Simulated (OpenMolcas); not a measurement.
# Ir²⁺ among point charges: CASSCF and CASPT2 levels and susceptibility, part 2 of 2

How does a field of 6 point charges split the states of Ir²⁺, and what χT follows?

OpenMolcas 26.06; ANO-RCC-VDZP, DKH2, active space 7 electrons in 5 orbitals (5d), orbitals: per spin and parity. Surroundings: 6 point charges of -1.1 e arranged as a trigonal antiprism (D3d), 1.9 Å from the ion, with a polar angle of 47.1° against the regular 54.74°.

## Step 6: CASPT2: IPEA 0.25, imaginary shift 0.1 (closed shells correlated: 5s 5p)

a.inp

```
>>> COPY JOB001 $Project.JobIph
&CASPT2
Multistate=10 1 2 3 4 5 6 7 8 9 10
NoMult
Frozen=14 16
IPEA=0.25
Imaginary=0.1
MaxIter=60
WThr=0.0 0.3 0.05
PrWF=0.5
NoMix
>>> COPY JOB002 $Project.JobIph
&CASPT2
Multistate=40 1 2 3 4 5 6 7 8 9 10 11 12 13 14 15 16 17 18 19 20 21 22
23 24 25 26 27 28 29 30 31 32 33 34 35 36 37 38 39 40
NoMult
Frozen=14 16
IPEA=0.25
Imaginary=0.1
MaxIter=60
WThr=0.0 0.3 0.05
PrWF=0.5
NoMix
```

The program printed:

```text
Orbital specifications:
      -----------------------

      Symmetry species                           1   2
                                                ag  au
      Frozen orbitals                           14  16
      Inactive orbitals                          1   3
      Active orbitals                            5   0
      Secondary orbitals                         7  13
      Deleted orbitals                           0   0
      Number of basis functions                 27  32
Type of calculation                        SS-CASPT2
      Fock operator                              state-specific
      IPEA shift                                 0.25
      Real shift                                 0.00
      Imaginary shift                            0.10
      The input orbitals will be transformed to quasi-canonical
Reference energy:      -17813.5517027490
      E2 (Non-variational):      -0.2701758633
      Shift correction:          -0.0002840557
      E2 (Variational):          -0.2704599189
      Total energy:          -17813.8221626679
      Residual norm:              0.0000001825
      Reference weight:           0.93178
      Contributions to the CASPT2 correlation energy
      Active & Virtual Only:         -0.1213765953
      One Inactive Excited:          -0.1069887055
      Two Inactive Excited:          -0.0418105625
Reference energy:      -17813.5517027454
      E2 (Non-variational):      -0.2701468162
      Shift correction:          -0.0002851414
      E2 (Variational):          -0.2704319576
      Total energy:          -17813.8221347030
      Residual norm:              0.0000001754
      Reference weight:           0.93176
      Contributions to the CASPT2 correlation energy
      Active & Virtual Only:         -0.1213688124
      One Inactive Excited:          -0.1069836111
      Two Inactive Excited:          -0.0417943927
::    CASPT2 Root  1     Total energy: -17813.82216267
::    CASPT2 Root  2     Total energy: -17813.82213470
::    CASPT2 Root  3     Total energy: -17813.81271359
::    CASPT2 Root  4     Total energy: -17813.76663494
::    CASPT2 Root  5     Total energy: -17813.76574550
::    CASPT2 Root  6     Total energy: -17813.76549020
::    CASPT2 Root  7     Total energy: -17813.74223042
::    CASPT2 Root  8     Total energy: -17813.72382158
::    CASPT2 Root  9     Total energy: -17813.72397681
::    CASPT2 Root 10     Total energy: -17813.69600530
Orbital specifications:
      -----------------------

      Symmetry species                           1   2
                                                ag  au
      Frozen orbitals                           14  16
      Inactive orbitals                          1   3
      Active orbitals                            5   0
      Secondary orbitals                         7  13
      Deleted orbitals                           0   0
      Number of basis functions                 27  32
Type of calculation                        SS-CASPT2
      Fock operator                              state-specific
      IPEA shift                                 0.25
      Real shift                                 0.00
      Imaginary shift                            0.10
      The input orbitals will be transformed to quasi-canonical
Reference energy:      -17813.5217858733
      E2 (Non-variational):      -0.2786305082
      Shift correction:          -0.0003320106
      E2 (Variational):          -0.2789625188
      Total energy:          -17813.8007483921
      Residual norm:              0.0000002478
      Reference weight:           0.92891
      Contributions to the CASPT2 correlation energy
      Active & Virtual Only:         -0.1282347709
      One Inactive Excited:          -0.1065707252
      Two Inactive Excited:          -0.0438250121
Reference energy:      -17813.5217858306
      E2 (Non-variational):      -0.2787020833
      Shift correction:          -0.0003337797
      E2 (Variational):          -0.2790358630
      Total energy:          -17813.8008216936
      Residual norm:              0.0000002450
      Reference weight:           0.92886
      Contributions to the CASPT2 correlation energy
      Active & Virtual Only:         -0.1282635683
      One Inactive Excited:          -0.1066094734
      Two Inactive Excited:          -0.0438290415
::    CASPT2 Root  1     Total energy: -17813.80074839
::    CASPT2 Root  2     Total energy: -17813.80082169
::    CASPT2 Root  3     Total energy: -17813.76156320
::    CASPT2 Root  4     Total energy: -17813.76402689
::    CASPT2 Root  5     Total energy: -17813.76016710
::    CASPT2 Root  6     Total energy: -17813.76016974
::    CASPT2 Root  7     Total energy: -17813.75650774
::    CASPT2 Root  8     Total energy: -17813.75625989
::    CASPT2 Root  9     Total energy: -17813.75075321
::    CASPT2 Root 10     Total energy: -17813.75081411
::    CASPT2 Root 11     Total energy: -17813.74169658
::    CASPT2 Root 12     Total energy: -17813.71731885
::    CASPT2 Root 13     Total energy: -17813.71073133
::    CASPT2 Root 14     Total energy: -17813.71069821
::    CASPT2 Root 15     Total energy: -17813.71337813
::    CASPT2 Root 16     Total energy: -17813.71332953
::    CASPT2 Root 17     Total energy: -17813.70166607
::    CASPT2 Root 18     Total energy: -17813.69965691
::    CASPT2 Root 19     Total energy: -17813.69482677
::    CASPT2 Root 20     Total energy: -17813.69499794
::    CASPT2 Root 21     Total energy: -17813.69080329
::    CASPT2 Root 22     Total energy: -17813.68770176
::    CASPT2 Root 23     Total energy: -17813.68759673
::    CASPT2 Root 24     Total energy: -17813.68323755
::    CASPT2 Root 25     Total energy: -17813.67635813
::    CASPT2 Root 26     Total energy: -17813.67658654
::    CASPT2 Root 27     Total energy: -17813.66121020
::    CASPT2 Root 28     Total energy: -17813.66096904
::    CASPT2 Root 29     Total energy: -17813.66222392
::    CASPT2 Root 30     Total energy: -17813.66210617
```

This run took 4.4 s in all on 1 thread of Arm Neoverse V1, shared host.

SS-CASPT2: lowest energy less the reference's lowest, -0.2704 hartree; reference weights 0.919 to 0.937.

States without spin-orbit coupling:

```
state  degeneracy  E (cm-1)  free-ion L (%)
   4E           2         0          F (98)
  4A2           1      2071          F (83)
   2E           2      4689          G (43)
  4A1           1     12184         F (100)
   4E           2     12407         F (100)
  2A1           1     12756          G (78)
  2A2           1     13297          H (59)
   2E           2     13603          G (58)
   2E           2     14434          G (53)
   2E           2     15663          P (51)
  4A2           1     17540          F (51)
  2A2           1     17657          P (59)
   4E           2     21563          P (97)
  2A1           1     23007          G (89)
   2E           2     23878          P (28)
   2E           2     24457          H (59)
  2A2           1     26443          G (62)
  2A1           1     26884          H (75)
  4A2           1     27685          F (66)
   2E           2     27925          H (62)
  2A2           1     28827          H (84)
   2E           2     29519          D (58)
  2A1           1     30487          D (83)
   2E           2     31972          F (35)
```

With spin-orbit coupling:

| E (cm-1) | Degeneracy | Label | 2S+1 | g |
| --- | --- | --- | --- | --- |
| 0 | 2 | E1/2 | 4 | 1.10 1.10 8.42 |
| 350 | 2 | E1/2 | 4 | 0.31 0.31 5.38 |
| 1420 | 2 | E3/2 | 4 | 0.00 0.00 4.07 |
| 2410 | 2 | E1/2 | 4 | 0.83 2.42 2.42 |
| 3740 | 2 | E3/2 | 4 | 0.00 0.00 5.16 |
| 7920 | 2 | E1/2 | 4 | 0.04 0.59 0.59 |
| 10700 | 2 | E3/2 | 2 | 0.00 0.00 4.71 |
| 11280 | 2 | E1/2 | 4 | 0.34 2.17 2.17 |
| 11910 | 2 | E3/2 | 2 | 0.00 0.00 3.98 |
| 12320 | 2 | E1/2 | 2 | 0.56 0.56 1.07 |
| 15600 | 2 | E1/2 | 2 | 1.16 1.16 1.72 |
| 15740 | 2 | E1/2 | 4 | 1.34 1.34 5.03 |
| 16080 | 2 | E3/2 | 4 | 0.00 0.00 2.72 |
| 16370 | 2 | E1/2 | 4 | 0.99 2.10 2.10 |
| 16830 | 2 | E3/2 | 2 | 0.00 0.00 0.92 |
| 18170 | 2 | E1/2 | 4 | 0.33 0.33 0.41 |
| 18590 | 2 | E1/2 | 2 | 1.34 1.34 1.74 |
| 18660 | 2 | E3/2 | 2 | 0.00 0.00 0.78 |
| 20400 | 2 | E1/2 | 2 | 0.35 0.35 0.60 |
| 21320 | 2 | E1/2 | 2 | 0.51 0.51 2.43 |
| 21660 | 2 | E3/2 | 4 | 0.00 0.00 2.39 |
| 22530 | 2 | E1/2 | 2 | 0.93 0.93 1.19 |
| 23880 | 2 | E1/2 | 4 | 1.48 2.23 2.23 |
| 24040 | 2 | E3/2 | 2 | 0.00 0.00 3.18 |

Powder χT (cm³ K/mol): 2.30 at 2 K, 2.32 at 5 K, 2.34 at 10 K, 2.39 at 20 K, 2.53 at 50 K, 2.76 at 100 K, 2.94 at 150 K, 3.05 at 200 K, 3.13 at 250 K, 3.19 at 300 K.

## Step 7: The methods side by side

A. CASSCF
B. SS-CASPT2, IPEA 0.25, imaginary shift 0.1 (closed shells correlated: 5s 5p)

```
method  ground state  first state of that spin (cm-1)  first gap with spin-orbit (cm-1)  χT at 300 K
     A            4E                         4A2 1130                             706.5         3.23
     B            4E                         4A2 2071                             349.0         3.19
```

## Step 8: What came out

The summary covers parts 1 to 2.

```
                                            quantity                                                                        value
                                              method  SS-CASPT2, IPEA 0.25, imaginary shift 0.1 (closed shells correlated: 5s 5p)
                              spin-free ground state                                               4E, 2-fold in its orbital part
first state of the same spin within the active space                                                             4A2 at 2070 cm⁻¹
                                        lowest level                                            2-fold E1/2, g = 1.10, 1.10, 8.42
                                          next level                                                                   349.0 cm⁻¹
                                         χT at 300 K                                                               3.19 cm³ K/mol
                           effective moment at 300 K                                                                      5.05 μB
```

Cost by method:

```
                                              method  time of its own steps  time with the reference
                                           A. CASSCF                   12 s                     12 s
B. SS-CASPT2, IPEA 0.25, imaginary shift 0.1, +5s 5p                  4.4 s                     16 s
```

Times are of one thread on a shared host.

The spin-free ground state (4E) comes to 98 % from free-ion F terms and keeps the highest spin of the shell. χT at 300 K is 3.19, against 1.88 cm³ K/mol for the spin alone, so orbital moment adds to it. An active space of the d shell alone favours high spin; real ions in strong fields can be low spin. CASPT2 does not keep the components of a term degenerate, and the means are used. The field of point charges can differ much from that of real complexes. With metal d orbitals alone active, the gaps between spin states are rough; where two lie within a few thousand cm-1, their order is open. Point charges carry no covalency, so the field is a model and not that of real ligands.
